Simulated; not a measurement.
**HfH₂ (singlet): PBE0, B3LYP, CAM-B3LYP over a scan of the scale of all distances, def2-SVP**

Aim: run HfH₂ (singlet) with these functionals over a scan of the scale of all distances, and hold them against the top wave-function level at the same points.

Computed with an electronic-structure code, Gaussian basis. Level: def2-SVP, all electrons in the functionals.

To be run: PBE0, B3LYP, CAM-B3LYP, at 0.892; 1.000; 1.133; 1.277; 1.491; 1.726; 1.985; 2.411.

16 further runs of the same task are left out: 8 for a known fault of the program, 6 that didn't finish, 2 set aside as unsound or not needed.

## (1) What is computed

The geometry derives from a PBE0/def2-TZVP stationary point (not a proven minimum). All distances are scaled together. No spin-orbit coupling is included. Elements past krypton take def2 core potentials.

3 atoms, charge 0, spin multiplicity 1.

Atoms are counted from 1 here; the program's logs count them from 0.

Bond lengths: Hf1–H2 1.912 Å, Hf1–H3 1.912 Å. Angles: H2–Hf1–H3 180.0°.

No dispersion term is added. B3LYP takes the VWN-RPA correlation.

The geometry shown and the zero of energy belong to the point 1.000. The yardstick, FCI, and other wave-function levels (R restricted, U unrestricted, valence and pair active spaces) come from earlier runs.

## (2) PBE0, 0.892

Input file in.yaml:

```yaml
crystal:
  periodic: [false, false, false]
  atoms:
    - {symbol: Hf, position_ang: [0.000000, 0.000000, 0.000000]}
    - {symbol: H, position_ang: [0.000000, 0.000000, -1.705326]}
    - {symbol: H, position_ang: [0.000000, 0.000000, 1.705326]}
basis:
  gaussian: {orbitals: def2-SVP}
magnetization: {spin_polarized: true, initial_magnetization: 0}
hamiltonian: {xc: {name: PBE0}}
output: {forces: true, orbitals: {seedname: orbitals}}
```

The run is started by

```sh
dft run in.yaml --threads 1 --pin off --events-out ev --progress --plain --max-ram 2393MiB
```

Output (excerpt; [...] marks lines left out):

```text
Functional definition: PBE0
  name "PBE0"
  cite "Adamo & Barone, J. Chem. Phys. 110, 6158 (1999) doi:10.1063/1.478522"
  cite "Perdew, Burke & Ernzerhof, Phys. Rev. Lett. 77, 3865 (1996) doi:10.1103/PhysRevLett.77.3865"
  parent pbe
[...]
430 factors; integrals over basis functions are off by at most 8.5e-4 eV
[...]
mean field -1333.16299835 eV, -48.9928365391 hartree, gradient 4.3e-5 eV, S^2 0.659649; 5 other end points of the search recorded, 0 dependent functions left out
[...]
reference -1333.16302867 eV, -48.9928376532 hartree; 7, 7 occupied and 35, 35 virtual orbitals, 430 factors
Total energy: -1333.16302867 eV, -48.9928376532 hartree
Atom 0 at     0.000000     0.000000     0.000000 Å, force    -0.000000     0.000000    -0.000000 eV/Å
Atom 1 at     0.000000     0.000000    -1.705326 Å, force     0.000000    -0.000000    -3.489966 eV/Å
Atom 2 at     0.000000     0.000000     1.705326 Å, force     0.000000    -0.000000     3.489966 eV/Å
Dipole moment:    -0.000000     0.000000    -0.000000 e Å
```

Run time: 1.8 s. Hardware: 1 thread of Intel Xeon 6975P-C, shared host.

From the report: ⟨S²⟩ of the determinant 0.660 (pure singlet: 0.00). The determinant is far from a pure spin state, so its energy mixes those of several spin states (harmless only where they are near-degenerate, as at dissociation).

## (3) PBE0, 1.000

Input file in.yaml:

```yaml
crystal:
  periodic: [false, false, false]
  atoms:
    - {symbol: Hf, position_ang: [0.000000, 0.000000, 0.000000]}
    - {symbol: H, position_ang: [0.000000, 0.000000, -1.911800]}
    - {symbol: H, position_ang: [0.000000, 0.000000, 1.911800]}
basis:
  gaussian: {orbitals: def2-SVP}
magnetization: {spin_polarized: true, initial_magnetization: 0}
hamiltonian: {xc: {name: PBE0}}
output: {forces: true, orbitals: {seedname: orbitals}}
```

Launched as before.

Output:

```text
Functional definition: PBE0
  name "PBE0"
  cite "Adamo & Barone, J. Chem. Phys. 110, 6158 (1999) doi:10.1063/1.478522"
  cite "Perdew, Burke & Ernzerhof, Phys. Rev. Lett. 77, 3865 (1996) doi:10.1103/PhysRevLett.77.3865"
  parent pbe
  parameter a = 0.25
  parameter kappa = 0.804
  parameter beta = 0.06672455060314922
  exchange = (1 - a)*pbe_x(kappa = kappa, mu = beta*pi^2/3) + a*exact_x
  correlation = pbe_c(beta = beta)
430 factors; integrals over basis functions are off by at most 1.2e-3 eV
mean field evaluation 1: about -1332.6822 eV, gradient 1.0e1 eV
mean field evaluation 2: about -1333.3950 eV, gradient 5.2e0 eV
mean field evaluation 4: about -1333.5899 eV, gradient 1.0e-1 eV
mean field evaluation 8: about -1333.5887 eV, gradient 4.4e-4 eV
mean field evaluation 16: about -1333.8595 eV, gradient 2.9e-2 eV
mean field evaluation 32: about -1332.7429 eV, gradient 5.6e0 eV
mean field -1333.85845468 eV, -49.0183940879 hartree, gradient 6.1e-6 eV, S^2 0.754121; 7 other end points of the search recorded, 0 dependent functions left out
the calculation of the forces begins
reference -1333.85848637 eV, -49.0183952524 hartree; 7, 7 occupied and 35, 35 virtual orbitals, 430 factors
Total energy: -1333.85848637 eV, -49.0183952524 hartree
Atom 0 at     0.000000     0.000000     0.000000 Å, force    -0.000000    -0.000000    -0.000000 eV/Å
Atom 1 at     0.000000     0.000000    -1.911800 Å, force     0.000000     0.000000    -0.245280 eV/Å
Atom 2 at     0.000000     0.000000     1.911800 Å, force     0.000000     0.000000     0.245280 eV/Å
Dipole moment:    -0.000000     0.000000     0.000000 e Å
```

Run time: 1.8 s. Hardware: 1 thread of Intel Xeon 6975P-C, shared host.

From the report: ⟨S²⟩ of the determinant 0.754 (pure singlet: 0.00). The determinant is far from a pure spin state, so its energy mixes those of several spin states (harmless only where they are near-degenerate, as at dissociation).

Orbitals, density, ELF and potential are computed afterwards from the orbital file.

Frontier orbitals at PBE0/def2-SVP (alpha spin), with the share of their density that lies nearest to each atom:

| orbital | energy (eV) | lies on |
| --- | --- | --- |
| HOMO | -6.16 | Hf1 86 %; H2, H3 about 7 % each |
| LUMO | -2.65 | Hf1 90 % |

ELF in a plane through or near 3 of the atoms.

Values, 10 rows by 14 columns:
```
0.00 0.00 0.00 0.00 0.00 0.02 0.17 0.23 0.06 0.01 0.00 0.00 0.00 0.00
0.00 0.00 0.02 0.12 0.07 0.06 0.37 0.49 0.14 0.04 0.11 0.06 0.00 0.00
0.00 0.01 0.27 0.68 0.41 0.07 0.23 0.33 0.09 0.13 0.60 0.53 0.06 0.00
0.00 0.13 0.90 0.99 0.97 0.19 0.20 0.41 0.04 0.69 0.99 0.97 0.59 0.00
0.00 0.47 0.98 1.00 1.00 0.52 0.81 0.72 0.44 0.93 1.00 1.00 0.91 0.02
0.00 0.54 0.99 1.00 1.00 0.61 0.71 0.09 0.63 0.94 1.00 1.00 0.93 0.02
0.00 0.30 0.96 1.00 1.00 0.36 0.56 0.76 0.15 0.87 1.00 0.99 0.82 0.01
0.00 0.04 0.66 0.94 0.79 0.09 0.13 0.23 0.04 0.34 0.91 0.88 0.25 0.00
0.00 0.00 0.13 0.48 0.25 0.07 0.29 0.40 0.11 0.09 0.40 0.33 0.02 0.00
0.00 0.00 0.00 0.02 0.02 0.04 0.31 0.41 0.11 0.02 0.02 0.01 0.00 0.00
```
The map spans 9.0 Å across and 5.2 Å up, centred on the molecule. Atoms in the plane (x, y in Å): Hf1 (0.0, 0.0), H2 (-1.9, 0.0), H3 (1.9, 0.0).

On the surface of density 0.002 e/bohr³ the electrostatic potential runs from -1.33 to 1.92 V.

The spin density lies nearest to Hf1 89 % (both signs).

## (4) PBE0, 1.133

Input file in.yaml:

```yaml
crystal:
  periodic: [false, false, false]
  atoms:
    - {symbol: Hf, position_ang: [0.000000, 0.000000, 0.000000]}
    - {symbol: H, position_ang: [0.000000, 0.000000, -2.166069]}
    - {symbol: H, position_ang: [0.000000, 0.000000, 2.166069]}
basis:
  gaussian: {orbitals: def2-SVP}
magnetization: {spin_polarized: true, initial_magnetization: 0}
hamiltonian: {xc: {name: PBE0}}
output: {forces: true, orbitals: {seedname: orbitals}}
```

The command is unchanged.

Output:

```text
Functional definition: PBE0
  name "PBE0"
  cite "Adamo & Barone, J. Chem. Phys. 110, 6158 (1999) doi:10.1063/1.478522"
  cite "Perdew, Burke & Ernzerhof, Phys. Rev. Lett. 77, 3865 (1996) doi:10.1103/PhysRevLett.77.3865"
  parent pbe
  parameter a = 0.25
  parameter kappa = 0.804
  parameter beta = 0.06672455060314922
  exchange = (1 - a)*pbe_x(kappa = kappa, mu = beta*pi^2/3) + a*exact_x
  correlation = pbe_c(beta = beta)
430 factors; integrals over basis functions are off by at most 1.5e-3 eV
mean field evaluation 1: about -1331.7545 eV, gradient 1.1e1 eV
mean field evaluation 2: about -1332.4416 eV, gradient 8.9e0 eV
mean field evaluation 4: about -1333.0922 eV, gradient 1.5e-1 eV
mean field evaluation 8: about -1333.0906 eV, gradient 9.1e-4 eV
mean field evaluation 16: about -1333.4486 eV, gradient 8.7e-1 eV
mean field evaluation 32: about -1332.9280 eV, gradient 2.4e0 eV
mean field -1333.45201538 eV, -49.0034577191 hartree, gradient 2.1e-5 eV, S^2 0.827413; 7 other end points of the search recorded, 0 dependent functions left out
the calculation of the forces begins
reference -1333.45204812 eV, -49.0034589220 hartree; 7, 7 occupied and 35, 35 virtual orbitals, 430 factors
Total energy: -1333.45204812 eV, -49.0034589220 hartree
Atom 0 at     0.000000     0.000000     0.000000 Å, force     0.000000    -0.000000     0.000000 eV/Å
Atom 1 at     0.000000     0.000000    -2.166069 Å, force    -0.000000     0.000000     1.561505 eV/Å
Atom 2 at     0.000000     0.000000     2.166069 Å, force    -0.000000     0.000000    -1.561505 eV/Å
Dipole moment:     0.000000    -0.000000     0.000000 e Å
```

Run time: 1.7 s. Hardware: 1 thread of Intel Xeon 6975P-C, shared host.

From the report: ⟨S²⟩ of the determinant 0.827 (pure singlet: 0.00). The determinant is far from a pure spin state, so its energy mixes those of several spin states (harmless only where they are near-degenerate, as at dissociation).

From 1.000: +9.4 kcal/mol.

## (5) PBE0, 1.277

Input file in.yaml:

```yaml
crystal:
  periodic: [false, false, false]
  atoms:
    - {symbol: Hf, position_ang: [0.000000, 0.000000, 0.000000]}
    - {symbol: H, position_ang: [0.000000, 0.000000, -2.441369]}
    - {symbol: H, position_ang: [0.000000, 0.000000, 2.441369]}
basis:
  gaussian: {orbitals: def2-SVP}
magnetization: {spin_polarized: true, initial_magnetization: 0}
hamiltonian: {xc: {name: PBE0}}
output: {forces: true, orbitals: {seedname: orbitals}}
```

The command is unchanged.

Output:

```text
Functional definition: PBE0
  name "PBE0"
  cite "Adamo & Barone, J. Chem. Phys. 110, 6158 (1999) doi:10.1063/1.478522"
  cite "Perdew, Burke & Ernzerhof, Phys. Rev. Lett. 77, 3865 (1996) doi:10.1103/PhysRevLett.77.3865"
  parent pbe
  parameter a = 0.25
  parameter kappa = 0.804
  parameter beta = 0.06672455060314922
  exchange = (1 - a)*pbe_x(kappa = kappa, mu = beta*pi^2/3) + a*exact_x
  correlation = pbe_c(beta = beta)
426 factors; integrals over basis functions are off by at most 1.4e-3 eV
mean field evaluation 1: about -1329.5394 eV, gradient 1.4e1 eV
mean field evaluation 2: about -1308.4080 eV, gradient 3.7e1 eV
mean field evaluation 4: about -1331.8860 eV, gradient 2.2e0 eV
mean field evaluation 8: about -1331.9396 eV, gradient 7.0e-2 eV
mean field evaluation 16: about -1332.0521 eV, gradient 7.3e-1 eV
mean field evaluation 32: about -1331.9396 eV, gradient 5.3e-2 eV
mean field -1332.37708788 eV, -48.9639548618 hartree, gradient 7.5e-6 eV, S^2 0.873445; 7 other end points of the search recorded, 0 dependent functions left out
the calculation of the forces begins
reference -1332.37712118 eV, -48.9639560858 hartree; 7, 7 occupied and 35, 35 virtual orbitals, 426 factors
Total energy: -1332.37712118 eV, -48.9639560858 hartree
Atom 0 at     0.000000     0.000000     0.000000 Å, force    -0.000000    -0.000000    -0.000000 eV/Å
Atom 1 at     0.000000     0.000000    -2.441369 Å, force     0.000000    -0.000000     2.193112 eV/Å
Atom 2 at     0.000000     0.000000     2.441369 Å, force     0.000000     0.000000    -2.193112 eV/Å
Dipole moment:     0.000000    -0.000000    -0.000000 e Å
```

It took 1.8 s on 1 thread of Intel Xeon 6975P-C, shared host.

From the report: ⟨S²⟩ of the determinant 0.873 (pure singlet: 0.00). The determinant is far from a pure spin state, so its energy mixes those of several spin states (harmless only where they are near-degenerate, as at dissociation).

From 1.000: +34.2 kcal/mol.

## (6) PBE0, 1.491

Input file in.yaml:

```yaml
crystal:
  periodic: [false, false, false]
  atoms:
    - {symbol: Hf, position_ang: [0.000000, 0.000000, 0.000000]}
    - {symbol: H, position_ang: [0.000000, 0.000000, -2.850494]}
    - {symbol: H, position_ang: [0.000000, 0.000000, 2.850494]}
basis:
  gaussian: {orbitals: def2-SVP}
magnetization: {spin_polarized: true, initial_magnetization: 0}
hamiltonian: {xc: {name: PBE0}}
output: {forces: true, orbitals: {seedname: orbitals}}
```

Same command.

Output:

```text
Functional definition: PBE0
  name "PBE0"
  cite "Adamo & Barone, J. Chem. Phys. 110, 6158 (1999) doi:10.1063/1.478522"
  cite "Perdew, Burke & Ernzerhof, Phys. Rev. Lett. 77, 3865 (1996) doi:10.1103/PhysRevLett.77.3865"
  parent pbe
  parameter a = 0.25
  parameter kappa = 0.804
  parameter beta = 0.06672455060314922
  exchange = (1 - a)*pbe_x(kappa = kappa, mu = beta*pi^2/3) + a*exact_x
  correlation = pbe_c(beta = beta)
426 factors; integrals over basis functions are off by at most 6.2e-4 eV
mean field evaluation 1: about -1324.8891 eV, gradient 1.8e1 eV
mean field evaluation 2: about -1279.0020 eV, gradient 4.5e1 eV
mean field evaluation 4: about -1329.9610 eV, gradient 2.7e0 eV
mean field evaluation 8: about -1330.0621 eV, gradient 2.2e-2 eV
mean field evaluation 16: about -1330.1838 eV, gradient 7.9e-1 eV
mean field evaluation 32: about -1330.3270 eV, gradient 1.1e0 eV
mean field evaluation 64: about -1329.8003 eV, gradient 9.8e-1 eV
mean field evaluation 96: about -1329.7789 eV, gradient 2.6e0 eV
mean field -1330.57134880 eV, -48.8975951749 hartree, gradient 1.1e-5 eV, S^2 0.909142; 13 other end points of the search recorded, 0 dependent functions left out
the calculation of the forces begins
reference -1330.57138249 eV, -48.8975964129 hartree; 7, 7 occupied and 35, 35 virtual orbitals, 426 factors
Total energy: -1330.57138249 eV, -48.8975964129 hartree
Atom 0 at     0.000000     0.000000     0.000000 Å, force     0.000000    -0.000000     0.000000 eV/Å
Atom 1 at     0.000000     0.000000    -2.850494 Å, force    -0.000000     0.000000     2.103469 eV/Å
Atom 2 at     0.000000     0.000000     2.850494 Å, force     0.000000     0.000000    -2.103469 eV/Å
Dipole moment:     0.000000     0.000000     0.000000 e Å
```

Wall time 4.4 s (1 thread of Intel Xeon 6975P-C, shared host).

From the report: ⟨S²⟩ of the determinant 0.909 (pure singlet: 0.00). The determinant is far from a pure spin state, so its energy mixes those of several spin states (harmless only where they are near-degenerate, as at dissociation).

From 1.000: +75.8 kcal/mol.

## (7) PBE0, 1.726

Input file in.yaml:

```yaml
crystal:
  periodic: [false, false, false]
  atoms:
    - {symbol: Hf, position_ang: [0.000000, 0.000000, 0.000000]}
    - {symbol: H, position_ang: [0.000000, 0.000000, -3.299767]}
    - {symbol: H, position_ang: [0.000000, 0.000000, 3.299767]}
basis:
  gaussian: {orbitals: def2-SVP}
magnetization: {spin_polarized: true, initial_magnetization: 0}
hamiltonian: {xc: {name: PBE0}}
output: {forces: true, orbitals: {seedname: orbitals}}
```

Same command.

Output:

```text
Functional definition: PBE0
  name "PBE0"
  cite "Adamo & Barone, J. Chem. Phys. 110, 6158 (1999) doi:10.1063/1.478522"
  cite "Perdew, Burke & Ernzerhof, Phys. Rev. Lett. 77, 3865 (1996) doi:10.1103/PhysRevLett.77.3865"
  parent pbe
  parameter a = 0.25
  parameter kappa = 0.804
  parameter beta = 0.06672455060314922
  exchange = (1 - a)*pbe_x(kappa = kappa, mu = beta*pi^2/3) + a*exact_x
  correlation = pbe_c(beta = beta)
426 factors; integrals over basis functions are off by at most 3.3e-4 eV
mean field evaluation 1: about -1319.9846 eV, gradient 1.9e1 eV
mean field evaluation 2: about -1274.6715 eV, gradient 4.7e1 eV
mean field evaluation 4: about -1328.0386 eV, gradient 4.7e0 eV
mean field evaluation 8: about -1328.3429 eV, gradient 7.9e-1 eV
mean field evaluation 16: about -1328.3439 eV, gradient 6.5e-5 eV
mean field evaluation 32: about -1329.2637 eV, gradient 2.8e-1 eV
mean field evaluation 64: about -1329.2929 eV, gradient 1.9e-2 eV
mean field evaluation 96: about -1324.7972 eV, gradient 6.4e0 eV
mean field evaluation 128: about -1329.2900 eV, gradient 3.2e-1 eV
mean field evaluation 160: about -1329.0961 eV, gradient 3.9e-1 eV
mean field evaluation 192: about -1328.6442 eV, gradient 3.8e0 eV
mean field evaluation 224: about -1325.2248 eV, gradient 1.5e1 eV
mean field evaluation 256: about -1326.5278 eV, gradient 9.2e0 eV
mean field evaluation 288: about -1329.2889 eV, gradient 3.0e-1 eV
mean field -1329.29242058 eV, -48.8505954297 hartree, gradient 4.1e-10 eV, S^2 1.725137; 18 other end points of the search recorded, 0 dependent functions left out
the calculation of the forces begins
reference -1329.29245503 eV, -48.8505966954 hartree; 7, 7 occupied and 35, 35 virtual orbitals, 426 factors
Total energy: -1329.29245503 eV, -48.8505966954 hartree
Atom 0 at     0.000000     0.000000     0.000000 Å, force     0.000000    -0.000000    -0.000000 eV/Å
Atom 1 at     0.000000     0.000000    -3.299767 Å, force    -0.000000     0.000000     0.370227 eV/Å
Atom 2 at     0.000000     0.000000     3.299767 Å, force    -0.000000     0.000000    -0.370227 eV/Å
Dipole moment:    -0.000000    -0.000000     0.000000 e Å
```

Wall time 16 s (1 thread of Intel Xeon 6975P-C, shared host).

From the report: ⟨S²⟩ of the determinant 1.725 (pure singlet: 0.00). The determinant is far from a pure spin state, so its energy mixes those of several spin states (harmless only where they are near-degenerate, as at dissociation).

From 1.000: +105.3 kcal/mol.

## (8) PBE0, 1.985

Input file in.yaml:

```yaml
crystal:
  periodic: [false, false, false]
  atoms:
    - {symbol: Hf, position_ang: [0.000000, 0.000000, 0.000000]}
    - {symbol: H, position_ang: [0.000000, 0.000000, -3.794923]}
    - {symbol: H, position_ang: [0.000000, 0.000000, 3.794923]}
basis:
  gaussian: {orbitals: def2-SVP}
magnetization: {spin_polarized: true, initial_magnetization: 0}
hamiltonian: {xc: {name: PBE0}}
output: {orbitals: {seedname: orbitals}}
```

Same command.

Output (excerpt; [...] marks lines left out):

```text
Functional definition: PBE0
  name "PBE0"
  cite "Adamo & Barone, J. Chem. Phys. 110, 6158 (1999) doi:10.1063/1.478522"
  cite "Perdew, Burke & Ernzerhof, Phys. Rev. Lett. 77, 3865 (1996) doi:10.1103/PhysRevLett.77.3865"
  parent pbe
[...]
463 factors; their error is unknown
[...]
mean field -1329.05425560 eV, -48.8418430279 hartree, gradient 1.1e-6 eV, S^2 1.912924; 15 other end points of the search recorded, 0 dependent functions left out
reference -1329.05429244 eV, -48.8418443818 hartree; 7, 7 occupied and 35, 35 virtual orbitals, 463 factors
Total energy: -1329.05429244 eV, -48.8418443818 hartree
```

Wall time 10 s (1 thread of Intel Xeon 6975P-C, shared host).

From the report: ⟨S²⟩ of the determinant 1.913 (pure singlet: 0.00). The determinant is far from a pure spin state, so its energy mixes those of several spin states (harmless only where they are near-degenerate, as at dissociation).

From 1.000: +110.8 kcal/mol.

## (9) PBE0, 2.411

Input file in.yaml:

```yaml
crystal:
  periodic: [false, false, false]
  atoms:
    - {symbol: Hf, position_ang: [0.000000, 0.000000, 0.000000]}
    - {symbol: H, position_ang: [0.000000, 0.000000, -4.609350]}
    - {symbol: H, position_ang: [0.000000, 0.000000, 4.609350]}
basis:
  gaussian: {orbitals: def2-SVP}
magnetization: {spin_polarized: true, initial_magnetization: 0}
hamiltonian: {xc: {name: PBE0}}
output: {orbitals: {seedname: orbitals}}
```

Launched as before.

Output (excerpt; [...] marks lines left out):

```text
Functional definition: PBE0
  name "PBE0"
  cite "Adamo & Barone, J. Chem. Phys. 110, 6158 (1999) doi:10.1063/1.478522"
  cite "Perdew, Burke & Ernzerhof, Phys. Rev. Lett. 77, 3865 (1996) doi:10.1103/PhysRevLett.77.3865"
  parent pbe
[...]
463 factors; their error is unknown
[...]
mean field -1328.96725706 eV, -48.8386458905 hartree, gradient 2.5e-6 eV, S^2 1.995791; 17 other end points of the search recorded, 0 dependent functions left out
reference -1328.96729456 eV, -48.8386472685 hartree; 7, 7 occupied and 35, 35 virtual orbitals, 463 factors
Total energy: -1328.96729456 eV, -48.8386472685 hartree
```

It took 29 s on 1 thread of Intel Xeon 6975P-C, shared host.

From the report: ⟨S²⟩ of the determinant 1.996 (pure singlet: 0.00). The determinant is far from a pure spin state, so its energy mixes those of several spin states (harmless only where they are near-degenerate, as at dissociation).

From 1.000: +112.8 kcal/mol.

The fields below are evaluated on a grid from the run's orbitals.

Frontier orbitals at PBE0/def2-SVP (alpha spin), with the share of their density that lies nearest to each atom:

| orbital | energy (eV) | lies on |
| --- | --- | --- |
| HOMO-1 | -4.46 | Hf1 97 % |
| HOMO | -4.46 | Hf1 100 % |
| LUMO | -1.49 | Hf1 98 % |

ELF in a plane through or near 3 of the atoms.

Ten even steps from '0' (0.00) to '9' (1.00):
```
0000000000026997200000000000
0000000000138998310000000000
0000000000248998410000000000
0000341000237997320001430000
0001662001335885331002661000
0006997001433662341007996000
0019999002631661363019999100
0049999203842882484039999400
0069999404966776694049999600
0079999504978138795059999600
0079999504978038795059999600
0069999404966776694049999600
0049999203842882484039999400
0019999002631661363019999100
0006997001433662341007996000
0001672001335885331002761000
0000341000237997320001430000
0000000000248998410000000000
0000000000138998310000000000
0000000000027997200000000000
```
The map spans 14.4 Å across and 5.2 Å up, centred on the molecule. Atoms in the plane (x, y in Å): Hf1 (0.0, 0.0), H2 (-4.6, 0.0), H3 (4.6, 0.0).

On the surface of density 0.002 e/bohr³ the electrostatic potential runs from 0.09 to 0.98 V.

The spin density lies nearest to Hf1 50 %; H2, H3 about 25 % each (beta excess).

(Part 1 of 3 ends here.)
